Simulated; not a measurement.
# The platinum atom (triplet): density functionals in def2-TZVP

Aim: run the platinum atom (triplet) with a set of functionals in one basis and compare levels, spin and time.

Program: an electronic-structure code, Gaussian basis. Level of theory: def2-TZVP, all electrons in the functionals, frozen cores in the correlation of double hybrids and RPA. These are calculated values, not measurements.

The runs, in order: SPW92, PBE, BLYP, revPBE, r2SCAN, B97M-V, PBE0, B3LYP, r2SCANh, r2SCAN0, BHLYP, CAM-B3LYP, wB97X-V, wB97M-V, HSE06, B2PLYP, PBE-QIDH, RPA-PBE.

### Step 1. The atom

A free atom, in its lowest state of this spin that the program finds. No spin-orbit coupling is included. Elements past krypton take def2 core potentials.

1 atom, charge 0, spin multiplicity 3.

No dispersion term is added; B97M-V, wB97X-V, wB97M-V hold VV10 nonlocal correlation. B3LYP takes the VWN-RPA correlation. HSE06 is the plane-wave form.

### Step 2. SPW92 (unrestricted)

The input, in.yaml:

```yaml
crystal:
  periodic: [false, false, false]
  atoms:
    - {symbol: Pt, position_ang: [0.000000, 0.000000, 0.000000]}
basis:
  gaussian: {orbitals: def2-TZVP}
magnetization: {spin_polarized: true, initial_magnetization: 2}
hamiltonian: {xc: {name: SPW92}}
```

Command:

```sh
$ dft run in.yaml --threads 1 --pin off --events-out ev --progress --plain --max-ram 2393MiB
```

Log:

```text
Functional definition: SPW92
  name "SPW92"
  cite "Dirac, Proc. Camb. Phil. Soc. 26, 376 (1930) doi:10.1017/S0305004100016108"
  cite "Slater, Phys. Rev. 81, 385 (1951) doi:10.1103/PhysRev.81.385"
  cite "Perdew & Wang, Phys. Rev. B 45, 13244 (1992) doi:10.1103/PhysRevB.45.13244"
  exchange = slater_x
  correlation = pw_c
381 factors; their error is unknown
mean field evaluation 1: about -3239.0800 eV, gradient 1.5e1 eV
mean field evaluation 2: about -3233.1893 eV, gradient 3.8e1 eV
mean field evaluation 4: about -3239.7503 eV, gradient 5.8e0 eV
mean field evaluation 8: about -3239.7932 eV, gradient 4.8e0 eV
mean field evaluation 16: about -3239.9222 eV, gradient 8.5e-3 eV
mean field evaluation 32: about -3239.8932 eV, gradient 1.0e-1 eV
mean field evaluation 64: about -3239.9222 eV, gradient 4.3e-6 eV
mean field evaluation 96: about -3239.9222 eV, gradient 1.1e-4 eV
mean field evaluation 128: about -3239.9066 eV, gradient 1.9e0 eV
mean field -3239.92220602 eV, -119.0649449730 hartree, gradient 1.1e-5 eV, S^2 2.000235; 10 other end points of the search recorded, 0 dependent functions left out
reference -3239.92223143 eV, -119.0649459068 hartree; 10, 8 occupied and 30, 32 virtual orbitals, 381 factors
Total energy: -3239.92223143 eV, -119.0649459068 hartree
```

Run time: 2.8 s. Hardware: 1 thread of Arm Neoverse V1, shared host.

From the report: ⟨S²⟩ of the determinant 2.000 (pure triplet: 2.00).

### Step 3. PBE (unrestricted)

Changes to in.yaml since step 2:

```diff
@@ -7,2 +7,3 @@
 magnetization: {spin_polarized: true, initial_magnetization: 2}
-hamiltonian: {xc: {name: SPW92}}
+hamiltonian: {xc: {name: PBE}}
+output: {orbitals: {seedname: orbitals}}
```

Same command.

Log:

```text
Functional definition: PBE
  name "PBE"
  cite "Perdew, Burke & Ernzerhof, Phys. Rev. Lett. 77, 3865 (1996) doi:10.1103/PhysRevLett.77.3865"
  parent pbe
  parameter kappa = 0.804
  parameter beta = 0.06672455060314922
  exchange = pbe_x(kappa = kappa, mu = beta*pi^2/3)
  correlation = pbe_c(beta = beta)
381 factors; their error is unknown
mean field evaluation 1: about -3245.2100 eV, gradient 1.8e1 eV
mean field evaluation 2: about -3237.9212 eV, gradient 4.3e1 eV
mean field evaluation 4: about -3246.2349 eV, gradient 6.2e0 eV
mean field evaluation 8: about -3246.3012 eV, gradient 4.5e0 eV
mean field evaluation 16: about -3246.3617 eV, gradient 1.0e-1 eV
mean field evaluation 32: about -3246.1567 eV, gradient 6.4e0 eV
mean field evaluation 64: about -3246.3617 eV, gradient 1.8e-6 eV
mean field evaluation 96: about -3244.5450 eV, gradient 1.5e1 eV
mean field evaluation 128: about -3246.3466 eV, gradient 1.5e0 eV
mean field evaluation 160: about -3245.8897 eV, gradient 2.3e0 eV
mean field -3246.36171733 eV, -119.3015926487 hartree, gradient 7.5e-6 eV, S^2 2.000520; 11 other end points of the search recorded, 0 dependent functions left out
reference -3246.36175007 eV, -119.3015938521 hartree; 10, 8 occupied and 30, 32 virtual orbitals, 381 factors
Total energy: -3246.36175007 eV, -119.3015938521 hartree
```

It took 8.5 s on 1 thread of Arm Neoverse V1, shared host.

From the report: ⟨S²⟩ of the determinant 2.001 (pure triplet: 2.00).

### Step 4. BLYP (unrestricted)

Changes to in.yaml since step 3:

```diff
@@ -7,3 +7,2 @@
 magnetization: {spin_polarized: true, initial_magnetization: 2}
-hamiltonian: {xc: {name: PBE}}
-output: {orbitals: {seedname: orbitals}}
+hamiltonian: {xc: {name: BLYP}}
```

Launched as before.

Log:

```text
Functional definition: BLYP
  name "BLYP"
  cite "Becke, Phys. Rev. A 38, 3098 (1988) doi:10.1103/PhysRevA.38.3098"
  cite "Lee, Yang & Parr, Phys. Rev. B 37, 785 (1988) doi:10.1103/PhysRevB.37.785"
  parameter beta = 0.0042
  parameter a = 0.04918
  parameter b = 0.132
  parameter c = 0.2533
  parameter d = 0.349
  exchange = b88_x(beta = beta)
  correlation = lyp_c(a = a, b = b, c = c, d = d)
381 factors; their error is unknown
mean field evaluation 1: about -3243.8848 eV, gradient 1.8e1 eV
mean field evaluation 2: about -3236.2013 eV, gradient 4.5e1 eV
mean field evaluation 4: about -3244.9135 eV, gradient 6.2e0 eV
mean field evaluation 8: about -3244.9951 eV, gradient 4.2e0 eV
mean field evaluation 16: about -3245.0768 eV, gradient 2.3e-3 eV
mean field evaluation 32: about -3244.0405 eV, gradient 1.2e1 eV
mean field evaluation 64: about -3245.0768 eV, gradient 8.7e-7 eV
mean field evaluation 96: about -3245.0768 eV, gradient 1.1e-3 eV
mean field evaluation 128: about -3245.0767 eV, gradient 4.7e-2 eV
mean field -3245.07680534 eV, -119.2543730042 hartree, gradient 1.4e-6 eV, S^2 2.000352; 9 other end points of the search recorded, 0 dependent functions left out
reference -3245.07701271 eV, -119.2543806249 hartree; 10, 8 occupied and 30, 32 virtual orbitals, 381 factors
Total energy: -3245.07701271 eV, -119.2543806249 hartree
```

It took 6 s on 1 thread of Arm Neoverse V1, shared host.

From the report: ⟨S²⟩ of the determinant 2.000 (pure triplet: 2.00).

### Step 5. revPBE (unrestricted)

Changes to in.yaml since step 4:

```diff
@@ -7,2 +7,2 @@
 magnetization: {spin_polarized: true, initial_magnetization: 2}
-hamiltonian: {xc: {name: BLYP}}
+hamiltonian: {xc: {name: revPBE}}
```

Launched as before.

Log:

```text
Functional definition: revPBE
  name "revPBE"
  cite "Zhang & Yang, Phys. Rev. Lett. 80, 890 (1998) doi:10.1103/PhysRevLett.80.890"
  cite "Perdew, Burke & Ernzerhof, Phys. Rev. Lett. 77, 3865 (1996) doi:10.1103/PhysRevLett.77.3865"
  parameter kappa = 1.245
  parameter beta = 0.06672455060314922
  exchange = pbe_x(kappa = kappa, mu = beta*pi^2/3)
  correlation = pbe_c(beta = beta)
381 factors; their error is unknown
mean field evaluation 1: about -3246.4927 eV, gradient 1.8e1 eV
mean field evaluation 2: about -3238.9628 eV, gradient 4.4e1 eV
mean field evaluation 4: about -3247.5939 eV, gradient 5.7e0 eV
mean field evaluation 8: about -3247.7015 eV, gradient 1.6e0 eV
mean field evaluation 16: about -3247.7066 eV, gradient 2.1e-1 eV
mean field evaluation 32: about -3247.7070 eV, gradient 7.0e-6 eV
mean field evaluation 64: about -3247.6962 eV, gradient 7.3e-2 eV
mean field evaluation 96: about -3247.7014 eV, gradient 5.6e-1 eV
mean field evaluation 128: about -3247.7052 eV, gradient 1.1e-1 eV
mean field evaluation 160: about -3247.6886 eV, gradient 2.2e-1 eV
mean field -3247.70696767 eV, -119.3510296871 hartree, gradient 4.9e-6 eV, S^2 2.000656; 9 other end points of the search recorded, 0 dependent functions left out
reference -3247.70700923 eV, -119.3510312144 hartree; 10, 8 occupied and 30, 32 virtual orbitals, 381 factors
Total energy: -3247.70700923 eV, -119.3510312144 hartree
```

Wall time 9.5 s (1 thread of Arm Neoverse V1, shared host).

From the report: ⟨S²⟩ of the determinant 2.001 (pure triplet: 2.00).

### Step 6. r2SCAN (unrestricted)

Changes to in.yaml since step 5:

```diff
@@ -7,2 +7,2 @@
 magnetization: {spin_polarized: true, initial_magnetization: 2}
-hamiltonian: {xc: {name: revPBE}}
+hamiltonian: {xc: {name: r2SCAN}}
```

The command is unchanged.

Log:

```text
Functional definition: r2SCAN
  name "r2SCAN"
  cite "Furness, Kaplan, Ning, Perdew & Sun, J. Phys. Chem. Lett. 11, 8208 (2020) doi:10.1021/acs.jpclett.0c02405"
  cite "Furness, Kaplan, Ning, Perdew & Sun, J. Phys. Chem. Lett. 11, 9248 (2020) doi:10.1021/acs.jpclett.0c03077"
  parent r2scan
  parameter k0 = 0.174
  parameter k1 = 0.065
  parameter a1 = 4.9479
  exchange = r2scan_x(k0 = k0, k1 = k1, a1 = a1)
  correlation = r2scan_c
381 factors; their error is unknown
mean field evaluation 1: about -3245.2923 eV, gradient 1.8e1 eV
mean field evaluation 2: about -3240.2093 eV, gradient 4.0e1 eV
mean field evaluation 4: about -3246.4807 eV, gradient 6.2e-1 eV
mean field evaluation 8: about -3246.4862 eV, gradient 4.7e-2 eV
mean field evaluation 16: about -3246.4768 eV, gradient 8.8e-3 eV
mean field evaluation 32: about -3246.4768 eV, gradient 2.1e-5 eV
mean field evaluation 64: about -3246.4778 eV, gradient 5.0e-2 eV
mean field evaluation 96: about -3246.4619 eV, gradient 1.7e0 eV
mean field evaluation 128: about -3246.3274 eV, gradient 4.9e0 eV
mean field evaluation 160: about -3246.4766 eV, gradient 2.4e-2 eV
mean field evaluation 192: about -3246.4498 eV, gradient 1.5e-1 eV
mean field evaluation 224: about -3246.4768 eV, gradient 3.8e-2 eV
mean field -3246.47680841 eV, -119.3058221679 hartree, gradient 4.4e-6 eV, S^2 2.001423; 11 other end points of the search recorded, 0 dependent functions left out
reference -3246.47682204 eV, -119.3058226690 hartree; 10, 8 occupied and 30, 32 virtual orbitals, 381 factors
Total energy: -3246.47682204 eV, -119.3058226690 hartree
```

It took 31 s on 1 thread of Arm Neoverse V1, shared host.

From the report: ⟨S²⟩ of the determinant 2.001 (pure triplet: 2.00).

### Step 7. B97M-V (unrestricted)

Changes to in.yaml since step 6:

```diff
@@ -7,2 +7,2 @@
 magnetization: {spin_polarized: true, initial_magnetization: 2}
-hamiltonian: {xc: {name: r2SCAN}}
+hamiltonian: {xc: {name: B97M-V}}
```

Same command.

Log:

```text
Functional definition: B97M-V
  name "B97M-V"
  cite "Mardirossian & Head-Gordon, J. Chem. Phys. 142, 074111 (2015) doi:10.1063/1.4907719"
  cite "Becke, J. Chem. Phys. 107, 8554 (1997) doi:10.1063/1.475007"
  cite "Vydrov & Van Voorhis, J. Chem. Phys. 133, 244103 (2010) doi:10.1063/1.3521275"
  # Of w^i u^j: cxij and so on, Table III.
  parameter cx00 = 1.000
  parameter cx01 = 1.308
  parameter cx02 = 1.901
  parameter cx10 = 0.416
  parameter cx11 = 3.070
  parameter css00 = 1.000
  parameter css02 = -1.855
  parameter css10 = -5.668
  parameter css32 = -20.497
  parameter css42 = -20.364
  parameter cos00 = 1.000
  parameter cos01 = 1.573
  parameter cos03 = -6.298
  parameter cos10 = 2.535
  parameter cos32 = -6.427
  parameter b = 6.0
  parameter c = 0.01
  gx(w, u) = cx00 + cx01*u + cx02*u^2 + (cx10 + cx11*u)*w
  gss(w, u) = css00 + css02*u^2 + css10*w + (css32*w^3 + css42*w^4)*u^2
  gos(w, u) = cos00 + cos01*u + cos03*u^3 + cos10*w + cos32*w^3*u^2
  exchange = spin_sum(e_x_unif_s*gx(b97_w, b97_u_x))
  correlation = spin_sum(e_c_pw_mod_same_spin*gss(b97_w, b97_u_same))
      + integral(e_c_pw_mod_opposite_spin*gos(b97_w_opposite, b97_u_opposite)) + vv10(b, c)
381 factors; their error is unknown
mean field evaluation 1: about -3243.4263 eV, gradient 1.9e1 eV
mean field evaluation 2: about -3236.8907 eV, gradient 4.4e1 eV
mean field evaluation 4: about -3244.7849 eV, gradient 4.7e-1 eV
mean field evaluation 8: about -3244.7754 eV, gradient 1.1e-1 eV
mean field evaluation 16: about -3244.7768 eV, gradient 6.1e-2 eV
mean field evaluation 32: about -3244.7769 eV, gradient 4.7e-6 eV
mean field evaluation 64: about -3244.7769 eV, gradient 8.5e-7 eV
mean field evaluation 96: about -3244.7713 eV, gradient 3.1e-3 eV
mean field evaluation 128: about -3244.7663 eV, gradient 3.6e-1 eV
mean field evaluation 160: about -3244.7649 eV, gradient 3.1e-7 eV
mean field evaluation 192: about -3244.7756 eV, gradient 3.6e-1 eV
mean field -3244.77693865 eV, -119.2433531064 hartree, gradient 4.6e-6 eV, S^2 2.000805; 4 other end points of the search recorded, 0 dependent functions left out
reference -3244.77698356 eV, -119.2433547571 hartree; 10, 8 occupied and 30, 32 virtual orbitals, 381 factors
Total energy: -3244.77698356 eV, -119.2433547571 hartree
```

Wall time 68 s (1 thread of Arm Neoverse V1, shared host).

From the report: ⟨S²⟩ of the determinant 2.001 (pure triplet: 2.00).

### Step 8. PBE0 (unrestricted)

Changes to in.yaml since step 7:

```diff
@@ -7,2 +7,3 @@
 magnetization: {spin_polarized: true, initial_magnetization: 2}
-hamiltonian: {xc: {name: B97M-V}}
+hamiltonian: {xc: {name: PBE0}}
+output: {orbitals: {seedname: orbitals}}
```

Same command.

Log:

```text
Functional definition: PBE0
  name "PBE0"
  cite "Adamo & Barone, J. Chem. Phys. 110, 6158 (1999) doi:10.1063/1.478522"
  cite "Perdew, Burke & Ernzerhof, Phys. Rev. Lett. 77, 3865 (1996) doi:10.1103/PhysRevLett.77.3865"
  parent pbe
  parameter a = 0.25
  parameter kappa = 0.804
  parameter beta = 0.06672455060314922
  exchange = (1 - a)*pbe_x(kappa = kappa, mu = beta*pi^2/3) + a*exact_x
  correlation = pbe_c(beta = beta)
253 factors; integrals over basis functions are off by at most 1.2e-4 eV
mean field evaluation 1: about -3244.0647 eV, gradient 1.7e1 eV
mean field evaluation 2: about -3243.5350 eV, gradient 2.1e1 eV
mean field evaluation 4: about -3245.0789 eV, gradient 3.4e-1 eV
mean field evaluation 8: about -3245.0831 eV, gradient 3.8e-2 eV
mean field evaluation 16: about -3245.0834 eV, gradient 1.2e-4 eV
mean field evaluation 32: about -3245.0922 eV, gradient 2.2e-5 eV
mean field evaluation 64: about -3245.0844 eV, gradient 1.6e-1 eV
mean field evaluation 96: about -3245.0843 eV, gradient 1.6e-1 eV
mean field evaluation 128: about -3245.0113 eV, gradient 4.1e0 eV
mean field -3245.09216259 eV, -119.2549373728 hartree, gradient 2.2e-6 eV, S^2 2.000661; 14 other end points of the search recorded, 0 dependent functions left out
reference -3245.09218766 eV, -119.2549382940 hartree; 10, 8 occupied and 30, 32 virtual orbitals, 253 factors
Total energy: -3245.09218766 eV, -119.2549382940 hartree
```

It took 9 s on 1 thread of Arm Neoverse V1, shared host.

From the report: ⟨S²⟩ of the determinant 2.001 (pure triplet: 2.00).

### Step 9. B3LYP (unrestricted)

Changes to in.yaml since step 8:

```diff
@@ -7,3 +7,2 @@
 magnetization: {spin_polarized: true, initial_magnetization: 2}
-hamiltonian: {xc: {name: PBE0}}
-output: {orbitals: {seedname: orbitals}}
+hamiltonian: {xc: {name: B3LYP}}
```

The command is unchanged.

Log:

```text
Functional definition: B3LYP
  name "B3LYP"
  cite "Stephens, Devlin, Chabalowski & Frisch, J. Phys. Chem. 98, 11623 (1994) doi:10.1021/j100096a001"
  cite "Becke, Phys. Rev. A 38, 3098 (1988) doi:10.1103/PhysRevA.38.3098"
  cite "Lee, Yang & Parr, Phys. Rev. B 37, 785 (1988) doi:10.1103/PhysRevB.37.785"
  cite "Vosko, Wilk & Nusair, Can. J. Phys. 58, 1200 (1980) doi:10.1139/p80-159"
  parameter a0 = 0.2
  parameter ax = 0.72
  parameter ac = 0.81
  exchange = (1 - a0 - ax)*slater_x + ax*b88_x + a0*exact_x
  correlation = (1 - ac)*vwn_rpa_c + ac*lyp_c
253 factors; integrals over basis functions are off by at most 1.2e-4 eV
mean field evaluation 1: about -3245.5251 eV, gradient 1.7e1 eV
mean field evaluation 2: about -3244.3216 eV, gradient 2.6e1 eV
mean field evaluation 4: about -3246.5973 eV, gradient 4.9e-1 eV
mean field evaluation 8: about -3246.6015 eV, gradient 3.9e-2 eV
mean field evaluation 16: about -3246.6017 eV, gradient 8.2e-5 eV
mean field evaluation 32: about -3246.5835 eV, gradient 1.5e0 eV
mean field -3246.60174064 eV, -119.3104133427 hartree, gradient 1.0e-6 eV, S^2 2.000422; 4 other end points of the search recorded, 0 dependent functions left out
reference -3246.60189699 eV, -119.3104190887 hartree; 10, 8 occupied and 30, 32 virtual orbitals, 253 factors
Total energy: -3246.60189699 eV, -119.3104190887 hartree
```

It took 2.8 s on 1 thread of Arm Neoverse V1, shared host.

From the report: ⟨S²⟩ of the determinant 2.000 (pure triplet: 2.00).

### Step 10. r2SCANh (unrestricted)

Changes to in.yaml since step 9:

```diff
@@ -7,2 +7,2 @@
 magnetization: {spin_polarized: true, initial_magnetization: 2}
-hamiltonian: {xc: {name: B3LYP}}
+hamiltonian: {xc: {name: r2SCANh}}
```

The command is unchanged.

Log:

```text
Functional definition: r2SCANh
  name "r2SCANh"
  cite "Bursch, Neugebauer, Ehlert & Grimme, J. Chem. Phys. 156, 134105 (2022) doi:10.1063/5.0086040"
  cite "Furness, Kaplan, Ning, Perdew & Sun, J. Phys. Chem. Lett. 11, 8208 (2020) doi:10.1021/acs.jpclett.0c02405"
  cite "Furness, Kaplan, Ning, Perdew & Sun, J. Phys. Chem. Lett. 11, 9248 (2020) doi:10.1021/acs.jpclett.0c03077"
  parent r2scan
  parameter a = 0.1
  parameter k0 = 0.174
  parameter k1 = 0.065
  parameter a1 = 4.9479
  exchange = (1 - a)*r2scan_x(k0 = k0, k1 = k1, a1 = a1) + a*exact_x
  correlation = r2scan_c
381 factors; their error is unknown
mean field evaluation 1: about -3244.7295 eV, gradient 1.7e1 eV
mean field evaluation 2: about -3240.4583 eV, gradient 3.7e1 eV
mean field evaluation 4: about -3245.8326 eV, gradient 7.5e-1 eV
mean field evaluation 8: about -3245.8479 eV, gradient 1.4e-1 eV
mean field evaluation 16: about -3245.8626 eV, gradient 1.9e-5 eV
mean field evaluation 32: about -3245.8466 eV, gradient 7.2e-2 eV
mean field evaluation 64: about -3245.8526 eV, gradient 6.6e-3 eV
mean field evaluation 96: about -3245.8626 eV, gradient 4.3e-5 eV
mean field evaluation 128: about -3245.8464 eV, gradient 3.0e-1 eV
mean field evaluation 160: about -3245.8531 eV, gradient 6.8e-3 eV
mean field -3245.86264340 eV, -119.2832520202 hartree, gradient 1.4e-6 eV, S^2 2.001369; 12 other end points of the search recorded, 0 dependent functions left out
reference -3245.86265577 eV, -119.2832524747 hartree; 10, 8 occupied and 30, 32 virtual orbitals, 381 factors
Total energy: -3245.86265577 eV, -119.2832524747 hartree
```

It took 22 s on 1 thread of Arm Neoverse V1, shared host.

From the report: ⟨S²⟩ of the determinant 2.001 (pure triplet: 2.00).

### Step 11. r2SCAN0 (unrestricted)

Changes to in.yaml since step 10:

```diff
@@ -7,2 +7,2 @@
 magnetization: {spin_polarized: true, initial_magnetization: 2}
-hamiltonian: {xc: {name: r2SCANh}}
+hamiltonian: {xc: {name: r2SCAN0}}
```

Same command.

Log:

```text
Functional definition: r2SCAN0
  name "r2SCAN0"
  cite "Bursch, Neugebauer, Ehlert & Grimme, J. Chem. Phys. 156, 134105 (2022) doi:10.1063/5.0086040"
  cite "Furness, Kaplan, Ning, Perdew & Sun, J. Phys. Chem. Lett. 11, 8208 (2020) doi:10.1021/acs.jpclett.0c02405"
  cite "Furness, Kaplan, Ning, Perdew & Sun, J. Phys. Chem. Lett. 11, 9248 (2020) doi:10.1021/acs.jpclett.0c03077"
  parent r2scan
  parameter a = 0.25
  parameter k0 = 0.174
  parameter k1 = 0.065
  parameter a1 = 4.9479
  exchange = (1 - a)*r2scan_x(k0 = k0, k1 = k1, a1 = a1) + a*exact_x
  correlation = r2scan_c
253 factors; integrals over basis functions are off by at most 1.2e-4 eV
mean field evaluation 1: about -3243.9267 eV, gradient 1.7e1 eV
mean field evaluation 2: about -3243.6464 eV, gradient 2.0e1 eV
mean field evaluation 4: about -3244.9288 eV, gradient 4.4e-1 eV
mean field evaluation 8: about -3244.9362 eV, gradient 4.8e-2 eV
mean field evaluation 16: about -3244.9370 eV, gradient 1.6e-3 eV
mean field evaluation 32: about -3244.9511 eV, gradient 5.0e-2 eV
mean field evaluation 64: about -3244.8813 eV, gradient 3.9e0 eV
mean field evaluation 96: about -3244.5474 eV, gradient 7.2e0 eV
mean field -3244.95121792 eV, -119.2497577517 hartree, gradient 9.5e-6 eV, S^2 2.001308; 8 other end points of the search recorded, 0 dependent functions left out
reference -3244.95122838 eV, -119.2497581362 hartree; 10, 8 occupied and 30, 32 virtual orbitals, 253 factors
Total energy: -3244.95122838 eV, -119.2497581362 hartree
```

Wall time 14 s (1 thread of Arm Neoverse V1, shared host).

From the report: ⟨S²⟩ of the determinant 2.001 (pure triplet: 2.00).

### Step 12. BHLYP (unrestricted)

Changes to in.yaml since step 11:

```diff
@@ -7,2 +7,2 @@
 magnetization: {spin_polarized: true, initial_magnetization: 2}
-hamiltonian: {xc: {name: r2SCAN0}}
+hamiltonian: {xc: {name: BHLYP}}
```

The command is unchanged.

Log:

```text
Functional definition: BHLYP
  name "BHLYP"
  cite "Becke, J. Chem. Phys. 98, 1372 (1993) doi:10.1063/1.464304"
  cite "Becke, Phys. Rev. A 38, 3098 (1988) doi:10.1103/PhysRevA.38.3098"
  cite "Lee, Yang & Parr, Phys. Rev. B 37, 785 (1988) doi:10.1103/PhysRevB.37.785"
  parameter a = 0.5
  exchange = (1 - a)*b88_x + a*exact_x
  correlation = lyp_c
253 factors; integrals over basis functions are off by at most 1.2e-4 eV
mean field evaluation 1: about -3240.7869 eV, gradient 1.6e1 eV
mean field evaluation 2: about -3240.8526 eV, gradient 1.6e1 eV
mean field evaluation 4: about -3241.6900 eV, gradient 4.5e-1 eV
mean field evaluation 8: about -3241.6985 eV, gradient 8.4e-2 eV
mean field evaluation 16: about -3241.7001 eV, gradient 2.0e-4 eV
mean field evaluation 32: about -3241.6958 eV, gradient 1.1e-1 eV
mean field -3241.70008590 eV, -119.1302808535 hartree, gradient 8.0e-6 eV, S^2 2.000731; 4 other end points of the search recorded, 0 dependent functions left out
reference -3241.70018960 eV, -119.1302846644 hartree; 10, 8 occupied and 30, 32 virtual orbitals, 253 factors
Total energy: -3241.70018960 eV, -119.1302846644 hartree
```

It took 2.9 s on 1 thread of Arm Neoverse V1, shared host.

From the report: ⟨S²⟩ of the determinant 2.001 (pure triplet: 2.00).

[end of part 1 of 2]
